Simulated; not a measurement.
## Molecular dynamics of Pr$_{2}$MgMn$_{2}$Ge$_{2}$O$_{10}$

The input (input.yaml):

```yaml
accuracy: low
crystal:
  lattice:
    - [5.880209, 0.0, 0.0]
    - [1.739185, 6.14715, 0.0]
    - [1.121382, -0.144221, 6.868514]
  atoms:
    - { symbol: Pr, position: [0.3463923, 0.8055149, 0.1740962], spin: 2.0 }
    - { symbol: Pr, position: [0.6264992, 0.2412662, 0.8153518], spin: 2.0 }
    - { symbol: Mg, position: [0.8106577, 0.7178994, 0.5323767] }
    - { symbol: Mn, position: [0.9818097, 0.5290945, 0.9996141], spin: 3.5 }
    - { symbol: Mn, position: [0.1642377, 0.3281887, 0.4657762], spin: 3.5 }
    - { symbol: Ge, position: [0.7295988, 0.1993144, 0.2663582] }
    - { symbol: Ge, position: [0.24671, 0.8435605, 0.7175485] }
    - { symbol: O, position: [0.8988826, 0.4560376, 0.7071673] }
    - { symbol: O, position: [0.3086714, 0.0365748, 0.8695073] }
    - { symbol: O, position: [0.9410905, 0.9180377, 0.679904] }
    - { symbol: O, position: [0.6667746, 0.0068114, 0.1146328] }
    - { symbol: O, position: [0.4619836, 0.7882425, 0.5000912] }
    - { symbol: O, position: [0.2993916, 0.6038487, 0.8717089] }
    - { symbol: O, position: [0.6674858, 0.44237, 0.1183803] }
    - { symbol: O, position: [0.0368875, 0.130334, 0.2947412] }
    - { symbol: O, position: [0.0565999, 0.6081337, 0.2902714] }
    - { symbol: O, position: [0.52716, 0.2510211, 0.4898808] }
magnetization:
  spin_polarized: true
basis:
  ecutwfc: 420.0
kpoints:
  mp_grid: { grid: [2, 2, 2] }
hamiltonian:
  xc: pbe
scf:
  occupations: { method: fermi_dirac, width: 0.05 }
  lower_state_search: "off"
md:
  timestep: 1
  n_steps: 20
  ensemble: nvt_langevin
  temperature: 900.0
  initial_velocities: maxwell_boltzmann
  seed: 821382
  friction: 0.02
```

Command:

```bash
$ dft run input.yaml --threads 2 --pin off --max-ram 5120MiB --backend cpu --events-out ev --progress --plain --runs-dir out
```

It starts from an unrelaxed structure (largest force component 0.35 eV/Å).

Output, in part (warnings, step lines):

```
md step     0: t =     0.00 fs  T =   847.1 K  F+E_penalty+E_count = -37866.96880237 eV  E_kin = 1.861344 eV  (61 SCF iters)
md step     1: t =     1.00 fs  T =   835.3 K  F+E_penalty+E_count = -37866.96596360 eV  E_kin = 1.835458 eV  (17 SCF iters)
md step     2: t =     2.00 fs  T =   924.5 K  F+E_penalty+E_count = -37866.95027988 eV  E_kin = 2.031495 eV  (17 SCF iters)
md step     3: t =     3.00 fs  T =   786.1 K  F+E_penalty+E_count = -37866.92271751 eV  E_kin = 1.727425 eV  (20 SCF iters)
md step     4: t =     4.00 fs  T =   723.3 K  F+E_penalty+E_count = -37866.88732420 eV  E_kin = 1.589420 eV  (20 SCF iters)
md step     5: t =     5.00 fs  T =   688.7 K  F+E_penalty+E_count = -37866.84623054 eV  E_kin = 1.513380 eV  (17 SCF iters)
md step     6: t =     6.00 fs  T =   682.6 K  F+E_penalty+E_count = -37866.80088124 eV  E_kin = 1.500067 eV  (16 SCF iters)
md step     7: t =     7.00 fs  T =   734.2 K  F+E_penalty+E_count = -37866.74940805 eV  E_kin = 1.613373 eV  (19 SCF iters)
md step     8: t =     8.00 fs  T =   666.4 K  F+E_penalty+E_count = -37866.69221817 eV  E_kin = 1.464424 eV  (17 SCF iters)
md step     9: t =     9.00 fs  T =   613.5 K  F+E_penalty+E_count = -37866.63768744 eV  E_kin = 1.348111 eV  (18 SCF iters)
md step    10: t =    10.00 fs  T =   614.3 K  F+E_penalty+E_count = -37866.58447497 eV  E_kin = 1.349968 eV  (18 SCF iters)
md step    11: t =    11.00 fs  T =   676.3 K  F+E_penalty+E_count = -37866.52597625 eV  E_kin = 1.486082 eV  (25 SCF iters)
md step    12: t =    12.00 fs  T =   751.8 K  F+E_penalty+E_count = -37866.46241362 eV  E_kin = 1.651987 eV  (32 SCF iters)
md step    13: t =    13.00 fs  T =   706.7 K  F+E_penalty+E_count = -37866.39477126 eV  E_kin = 1.552959 eV  (33 SCF iters)
md step    14: t =    14.00 fs  T =   658.6 K  F+E_penalty+E_count = -37866.32794182 eV  E_kin = 1.447207 eV  (30 SCF iters)
md step    15: t =    15.00 fs  T =   584.8 K  F+E_penalty+E_count = -37866.26885702 eV  E_kin = 1.285143 eV  (39 SCF iters)
md step    16: t =    16.00 fs  T =   562.9 K  F+E_penalty+E_count = -37866.21266900 eV  E_kin = 1.236858 eV  (42 SCF iters)
md step    17: t =    17.00 fs  T =   599.7 K  F+E_penalty+E_count = -37866.15722795 eV  E_kin = 1.317893 eV  (31 SCF iters)
md step    18: t =    18.00 fs  T =   635.0 K  F+E_penalty+E_count = -37866.10079612 eV  E_kin = 1.395442 eV  (40 SCF iters)
Error: SIGTERM received: cancelled by the caller after 36 completed SCF iterations
```

The run was cut off at its time limit. The mean temperature of the second half is 29 % below the set value. The run was cut off by its time limit. A run of 0.018 ps of so small a system gives no equilibrium averages. No Hubbard correction was used and the magnetic state wasn't searched. Limits of this set-up: coarse k mesh, low accuracy level.

Mean squared displacements from the first frame to the last, about the centre of mass: Pr 0.00 Å², Mg 0.00 Å², Mn 0.02 Å², Ge 0.01 Å², O 0.02 Å².

Last frame:

```xyz
17
Lattice="5.8802 0.0000 0.0000 1.7392 6.1471 0.0000 1.1214 -0.1442 6.8685" Properties=species:S:1:pos:R:3
Pr 3.676 4.992 1.194
Pr 4.985 1.338 5.605
Mg 6.625 4.392 3.685
Mn 7.891 3.006 6.809
Mn 2.059 2.078 3.225
Ge 4.887 1.130 1.846
Ge 3.692 5.072 4.973
O 7.081 2.714 4.782
O 2.784 0.031 6.025
O 7.827 5.493 4.772
O 4.181 0.004 0.716
O 4.655 4.939 3.535
O 3.676 3.476 5.898
O 4.925 2.744 0.871
O 0.816 0.758 2.010
O 1.762 3.782 1.844
O 4.132 1.376 3.446
```

Time of the run: 17 min on 2 threads of Arm Neoverse V2 (shared host), peak memory 1.5 GiB.
